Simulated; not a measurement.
# ClH₇N₂Si₂: a spread of methods and bases

Aim: run ClH₇N₂Si₂ under a spread of inputs, and see what each costs and gives.

Computed with an electronic-structure code, Gaussian basis. Level: the settings change from run to run.

### Step 1. The geometry

The structure was relaxed beforehand with PBE0-D4 in a triple-zeta def2 set.

SMILES `N[Si](N)([SiH3])Cl`, 12 atoms, charge 0, spin multiplicity 1.

Atoms are counted from 1 here; the program's logs count them from 0.

Bond lengths: N1–Si2 1.701 Å, N1–H6 1.009 Å, N1–H7 1.007 Å, Si2–N3 1.706 Å, Si2–Si4 2.342 Å, Si2–Cl5 2.084 Å, N3–H8 1.006 Å, N3–H9 1.007 Å, Si4–H10 1.490 Å, Si4–H11 1.490 Å, Si4–H12 1.487 Å. Angles: Si2–N1–H6 119.8°, Si2–N1–H7 120.8°, H6–N1–H7 111.8°, N1–Si2–N3 106.6°, N1–Si2–Si4 107.9°, N1–Si2–Cl5 115.9°, N3–Si2–Si4 118.7°, N3–Si2–Cl5 103.2°, Si4–Si2–Cl5 104.8°, Si2–N3–H8 120.5°, Si2–N3–H9 120.3°, H8–N3–H9 112.4°, Si2–Si4–H10 110.7°, Si2–Si4–H11 111.0°, Si2–Si4–H12 109.8°, H10–Si4–H11 108.1°, H10–Si4–H12 108.5°, H11–Si4–H12 108.7°.

### Step 2. PBE0-DH/cc-pVTZ

This run has a grid of angular degree 47, the search for lower states set to light.

in.yaml

```yaml
crystal:
  periodic: [false, false, false]
  atoms:
    - {symbol: N, position_ang: [-0.822290, 1.569615, -0.292038]}
    - {symbol: Si, position_ang: [-0.423924, 0.041215, 0.339608]}
    - {symbol: N, position_ang: [0.282954, 0.313843, 1.868657]}
    - {symbol: Si, position_ang: [0.812820, -1.108014, -1.283193]}
    - {symbol: Cl, position_ang: [-2.030380, -1.212890, 0.773139]}
    - {symbol: H, position_ang: [-1.302242, 2.241893, 0.287115]}
    - {symbol: H, position_ang: [-1.054146, 1.681305, -1.265598]}
    - {symbol: H, position_ang: [0.259247, -0.401111, 2.576223]}
    - {symbol: H, position_ang: [1.085699, 0.915649, 1.956829]}
    - {symbol: H, position_ang: [2.130913, -0.449927, -1.506250]}
    - {symbol: H, position_ang: [0.085660, -1.140462, -2.583401]}
    - {symbol: H, position_ang: [1.052587, -2.506418, -0.837191]}
basis:
  gaussian: {orbitals: cc-pVTZ, final_grid: {core_spheres: 20, valence_spheres: 16, degree: 47}}
hamiltonian: {xc: {name: PBE0-DH}}
scf: {lower_state_search: light}
output: {forces: true}
```

Started as:

```sh
$ dft run in.yaml --threads 4 --pin off --events-out ev --progress --plain --max-ram 10444MiB
```

The log of the run, cut to the lines that bear on the results:

```text
Functional definition: PBE0-DH
  name "PBE0-DH"
  cite "Brémond & Adamo, J. Chem. Phys. 135, 024106 (2011) doi:10.1063/1.3604569"
  cite "Perdew, Burke & Ernzerhof, Phys. Rev. Lett. 77, 3865 (1996) doi:10.1103/PhysRevLett.77.3865"
[...]
1499 factors; integrals over basis functions are off by at most 9.7e-4 eV
[...]
mean field -31358.45281086 eV, -1152.4018852763 hartree, gradient 5.3e-6 eV, S^2 0.000000; 0 other end points of the search recorded, 0 dependent functions left out
17 core orbitals not correlated: weight in the atoms' cores, before any rotation towards them, 1.000 or more for the frozen orbitals, at most 0.000 for the correlated occupied ones
reference -31358.45283411 eV, -1152.4018861307 hartree; 16, 16 occupied and 227, 227 virtual orbitals, 1499 factors
second order -28.87076699 eV of doubles, -0.00000000 eV of singles
[...]
Total energy: -31362.06167998 eV, -1152.5345087704 hartree
Atom 0 at    -0.822290     1.569615    -0.292038 Å, force    -0.126849     0.160465    -0.072249 eV/Å
Atom 1 at    -0.423924     0.041215     0.339608 Å, force     0.051230     0.013494    -0.014793 eV/Å
Atom 2 at     0.282954     0.313843     1.868657 Å, force     0.119728    -0.009280     0.166607 eV/Å
Atom 3 at     0.812820    -1.108014    -1.283193 Å, force     0.026503    -0.036406    -0.044449 eV/Å
Atom 4 at    -2.030380    -1.212890     0.773139 Å, force    -0.025247    -0.007622     0.013064 eV/Å
Atom 5 at    -1.302242     2.241893     0.287115 Å, force     0.085112    -0.134109    -0.123976 eV/Å
Atom 6 at    -1.054146     1.681305    -1.265598 Å, force     0.028201    -0.016809     0.193665 eV/Å
Atom 7 at     0.259247    -0.401111     2.576223 Å, force     0.018431     0.136213    -0.139877 eV/Å
Atom 8 at     1.085699     0.915649     1.956829 Å, force    -0.155205    -0.129760    -0.012743 eV/Å
Atom 9 at     2.130913    -0.449927    -1.506250 Å, force    -0.046353    -0.024468     0.006858 eV/Å
Atom 10 at     0.085660    -1.140462    -2.583401 Å, force     0.029502     0.000655     0.047926 eV/Å
Atom 11 at     1.052587    -2.506418    -0.837191 Å, force    -0.005052     0.047626    -0.020034 eV/Å
Dipole moment:     0.232582     0.388293     0.073021 e Å
```

Run time: 27 s. Hardware: 4 threads of Arm Neoverse V1, shared host; peak memory 0.87 GiB.

Largest force 0.217 eV/Å, dipole 2.20 D.

### Step 3. wB97X/cc-pVDZ

Options: multiplicity 3, a point charge of -1.00 e beside it, high accuracy.

in.yaml: that of step 2 with these lines changed.

```diff
@@ -16,5 +16,6 @@
 basis:
-  gaussian: {orbitals: cc-pVTZ, final_grid: {core_spheres: 20, valence_spheres: 16, degree: 47}}
-hamiltonian: {xc: {name: PBE0-DH}}
-scf: {lower_state_search: light}
+  gaussian: {orbitals: cc-pVDZ, point_charges: [{charge: -1.00, position_ang: [4.945, -0.906, -0.017]}]}
+magnetization: {spin_polarized: true, initial_magnetization: 2}
+hamiltonian: {xc: {name: wB97X}}
+accuracy: high
 output: {forces: true}
```

The command is unchanged.

The log of the run, cut to the lines that bear on the results:

```text
Functional definition: wB97X
  name "wB97X"
  cite "Chai & Head-Gordon, J. Chem. Phys. 128, 084106 (2008) doi:10.1063/1.2834918"
  cite "Becke, J. Chem. Phys. 107, 8554 (1997) doi:10.1063/1.475007"
[...]
  # The coefficients of nought are those of the uniform gas.
[...]
      + exact_x_lr(omega)
[...]
      + integral(e_c_pw_opposite_spin*poly(b97_u_opposite, 1, cos1, cos2, cos3, cos4))
2808 factors; integrals over basis functions are off by at most 3.9e-9 eV
503 factors; integrals over basis functions are off by at most 2.0e-9 eV
[...]
mean field -31367.68546775 eV, -1152.7411791589 hartree, gradient 7.4e-8 eV, S^2 2.007481; 4 other end points of the search recorded, 0 dependent functions left out
[...]
reference -31367.68546449 eV, -1152.7411790392 hartree; 34, 32 occupied and 83, 85 virtual orbitals, 2808 factors
Total energy: -31367.68546449 eV, -1152.7411790392 hartree
[...]
Atom 2 at     0.282954     0.313843     1.868657 Å, force    -0.386572     1.010466     1.314741 eV/Å
Atom 3 at     0.812820    -1.108014    -1.283193 Å, force     0.634031    -0.044759     0.297560 eV/Å
Atom 4 at    -2.030380    -1.212890     0.773139 Å, force    -0.362280    -0.487632     0.107233 eV/Å
Atom 5 at    -1.302242     2.241893     0.287115 Å, force    -0.019644     0.391095     0.284306 eV/Å
Atom 6 at    -1.054146     1.681305    -1.265598 Å, force    -0.118019    -0.165818    -0.126962 eV/Å
Atom 7 at     0.259247    -0.401111     2.576223 Å, force     0.155427    -0.450839     0.235696 eV/Å
Atom 8 at     1.085699     0.915649     1.956829 Å, force     0.544994     0.194790    -0.026344 eV/Å
Atom 9 at     2.130913    -0.449927    -1.506250 Å, force    -0.078299     0.486260     0.174900 eV/Å
Atom 10 at     0.085660    -1.140462    -2.583401 Å, force    -0.261660    -0.436341    -1.176891 eV/Å
Atom 11 at     1.052587    -2.506418    -0.837191 Å, force    -0.406231    -0.420401     0.036211 eV/Å
Dipole moment:     0.628148     0.476739     0.320976 e Å
```

Wall time 1.7 min (4 threads of Arm Neoverse V1, shared host); peak memory 1.6 GiB.

Largest force 1.703 eV/Å, dipole 4.09 D, ⟨S²⟩ 2.007.

### Step 4. r2SCAN/pcseg-2

Set apart from the defaults: rVV10 dispersion, high accuracy.

in.yaml: that of step 3 with these lines changed.

```diff
@@ -16,5 +16,4 @@
 basis:
-  gaussian: {orbitals: cc-pVDZ, point_charges: [{charge: -1.00, position_ang: [4.945, -0.906, -0.017]}]}
-magnetization: {spin_polarized: true, initial_magnetization: 2}
-hamiltonian: {xc: {name: wB97X}}
+  gaussian: {orbitals: pcseg-2}
+hamiltonian: {xc: {name: r2SCAN}, dispersion: rvv10}
 accuracy: high
```

Same command.

The log of the run, cut to the lines that bear on the results:

```text
Functional definition: r2SCAN+rVV10
  name "r2SCAN+rVV10"
  cite "Furness, Kaplan, Ning, Perdew & Sun, J. Phys. Chem. Lett. 11, 8208 (2020) doi:10.1021/acs.jpclett.0c02405"
  cite "Furness, Kaplan, Ning, Perdew & Sun, J. Phys. Chem. Lett. 11, 9248 (2020) doi:10.1021/acs.jpclett.0c03077"
  cite "Vydrov & Van Voorhis, J. Chem. Phys. 133, 244103 (2010) doi:10.1063/1.3521275"
  cite "Sabatini, Gorni & de Gironcoli, Phys. Rev. B 87, 041108(R) (2013) doi:10.1103/PhysRevB.87.041108"
  cite "Ning et al., Phys. Rev. B 106, 075422 (2022) doi:10.1103/PhysRevB.106.075422"
  parent "r2scan"
[...]
4734 factors; integrals over basis functions are off by at most 1.3e-8 eV
[...]
mean field -31371.37632975 eV, -1152.8768158357 hartree, gradient 5.4e-8 eV, S^2 0.000000; 0 other end points of the search recorded, 0 dependent functions left out
[...]
Atom 2 at     0.282954     0.313843     1.868657 Å, force    -0.042337     0.001400    -0.022169 eV/Å
Atom 3 at     0.812820    -1.108014    -1.283193 Å, force     0.026497    -0.007753    -0.027698 eV/Å
Atom 4 at    -2.030380    -1.212890     0.773139 Å, force    -0.047792    -0.027181     0.025601 eV/Å
Atom 5 at    -1.302242     2.241893     0.287115 Å, force    -0.016136     0.032702    -0.011590 eV/Å
Atom 6 at    -1.054146     1.681305    -1.265598 Å, force    -0.017811     0.033712    -0.008120 eV/Å
Atom 7 at     0.259247    -0.401111     2.576223 Å, force     0.029581     0.004256     0.028554 eV/Å
Atom 8 at     1.085699     0.915649     1.956829 Å, force     0.016728    -0.000862     0.028969 eV/Å
Atom 9 at     2.130913    -0.449927    -1.506250 Å, force    -0.027801    -0.016631     0.002650 eV/Å
Atom 10 at     0.085660    -1.140462    -2.583401 Å, force     0.017637    -0.002847     0.023700 eV/Å
Atom 11 at     1.052587    -2.506418    -0.837191 Å, force    -0.006646     0.032064    -0.012762 eV/Å
Dipole moment:     0.239858     0.381874     0.063434 e Å
```

It took 56 s on 4 threads of Arm Neoverse V1, shared host; peak memory 1.9 GiB.

Largest force 0.061 eV/Å, dipole 2.19 D.

### Step 5. revPBE0/6-31G

in.yaml: that of step 4 with these lines changed.

```diff
@@ -16,5 +16,4 @@
 basis:
-  gaussian: {orbitals: pcseg-2}
-hamiltonian: {xc: {name: r2SCAN}, dispersion: rvv10}
-accuracy: high
+  gaussian: {orbitals: 6-31G}
+hamiltonian: {xc: {name: revPBE0}}
 output: {forces: true}
```

The command is unchanged.

The log of the run, cut to the lines that bear on the results:

```text
Functional definition: revPBE0
  name "revPBE0"
  cite "Zhang & Yang, Phys. Rev. Lett. 80, 890 (1998) doi:10.1103/PhysRevLett.80.890"
  cite "Adamo & Barone, J. Chem. Phys. 110, 6158 (1999) doi:10.1063/1.478522"
  cite "Perdew, Burke & Ernzerhof, Phys. Rev. Lett. 77, 3865 (1996) doi:10.1103/PhysRevLett.77.3865"
[...]
908 factors; integrals over basis functions are off by at most 2.2e-4 eV
[...]
mean field -31363.58039522 eV, -1152.5903205261 hartree, gradient 1.4e-5 eV, S^2 0.000000; 0 other end points of the search recorded, 0 dependent functions left out
[...]
reference -31363.58043195 eV, -1152.5903218758 hartree; 33, 33 occupied and 38, 38 virtual orbitals, 908 factors
Total energy: -31363.58043195 eV, -1152.5903218758 hartree
Atom 0 at    -0.822290     1.569615    -0.292038 Å, force    -0.861508     1.162418    -0.614512 eV/Å
[...]
Atom 2 at     0.282954     0.313843     1.868657 Å, force     1.006445    -0.131311     1.232959 eV/Å
Atom 3 at     0.812820    -1.108014    -1.283193 Å, force     0.025493    -0.000094    -0.064322 eV/Å
Atom 4 at    -2.030380    -1.212890     0.773139 Å, force    -1.804203    -1.340108     0.513394 eV/Å
Atom 5 at    -1.302242     2.241893     0.287115 Å, force     0.131476     0.206633     0.161764 eV/Å
Atom 6 at    -1.054146     1.681305    -1.265598 Å, force     0.173895     0.119742    -0.199604 eV/Å
Atom 7 at     0.259247    -0.401111     2.576223 Å, force    -0.177539     0.022328     0.254547 eV/Å
Atom 8 at     1.085699     0.915649     1.956829 Å, force    -0.044540     0.284381     0.069557 eV/Å
Atom 9 at     2.130913    -0.449927    -1.506250 Å, force     0.253174     0.137599    -0.031141 eV/Å
Atom 10 at     0.085660    -1.140462    -2.583401 Å, force    -0.145465    -0.006002    -0.246424 eV/Å
Atom 11 at     1.052587    -2.506418    -0.837191 Å, force     0.046657    -0.270292     0.093323 eV/Å
Dipole moment:     0.397245     0.417324    -0.023222 e Å
```

Wall time 1.4 s (4 threads of Arm Neoverse V1, shared host).

Largest force 2.305 eV/Å, dipole 2.77 D.

### Step 6. HF/pcseg-2

Set apart from the defaults: unrestricted orbitals, coordinates scaled by 1.05, a grid of angular degree 47, a point charge of -1.00 e beside it, the search for lower states set to full.

in.yaml

```yaml
crystal:
  periodic: [false, false, false]
  atoms:
    - {symbol: N, position_ang: [-0.863405, 1.648095, -0.306640]}
    - {symbol: Si, position_ang: [-0.445120, 0.043275, 0.356588]}
    - {symbol: N, position_ang: [0.297102, 0.329535, 1.962090]}
    - {symbol: Si, position_ang: [0.853461, -1.163414, -1.347353]}
    - {symbol: Cl, position_ang: [-2.131899, -1.273534, 0.811796]}
    - {symbol: H, position_ang: [-1.367354, 2.353988, 0.301471]}
    - {symbol: H, position_ang: [-1.106853, 1.765370, -1.328878]}
    - {symbol: H, position_ang: [0.272209, -0.421167, 2.705034]}
    - {symbol: H, position_ang: [1.139984, 0.961432, 2.054671]}
    - {symbol: H, position_ang: [2.237459, -0.472423, -1.581562]}
    - {symbol: H, position_ang: [0.089943, -1.197485, -2.712572]}
    - {symbol: H, position_ang: [1.105217, -2.631739, -0.879050]}
basis:
  gaussian: {orbitals: pcseg-2, final_grid: {core_spheres: 20, valence_spheres: 16, degree: 47}, point_charges: [{charge: -1.00, position_ang: [6.152, -0.175, -0.265]}]}
magnetization: {spin_polarized: true, initial_magnetization: 0}
hamiltonian: {xc: {name: HF}}
scf: {lower_state_search: full}
```

Same command.

The log of the run:

```text
Functional definition: HF
  name "HF"
  cite "Fock, Z. Phys. 61, 126 (1930) doi:10.1007/BF01340294"
  parent pbe
  exchange = exact_x
  correlation = 0
1775 factors; their error is unknown
mean field evaluation 1: about -31301.3210 eV, gradient 3.2e1 eV
mean field evaluation 2: about -31304.8487 eV, gradient 1.9e1 eV
mean field evaluation 4: about -31306.3318 eV, gradient 6.1e-1 eV
mean field evaluation 8: about -31307.0443 eV, gradient 4.9e-1 eV
mean field -31307.04468114 eV, -1150.5126713549 hartree, gradient 1.4e-5 eV, S^2 0.000000; 0 other end points of the search recorded, 0 dependent functions left out
reference -31307.04468114 eV, -1150.5126713549 hartree; 33, 33 occupied and 227, 227 virtual orbitals, 1775 factors
Total energy: -31307.04468114 eV, -1150.5126713549 hartree
```

It took 5 s on 4 threads of Arm Neoverse V1, shared host; peak memory 1 GiB.

⟨S²⟩ 0.000.

(Part 1 of 2 ends here.)
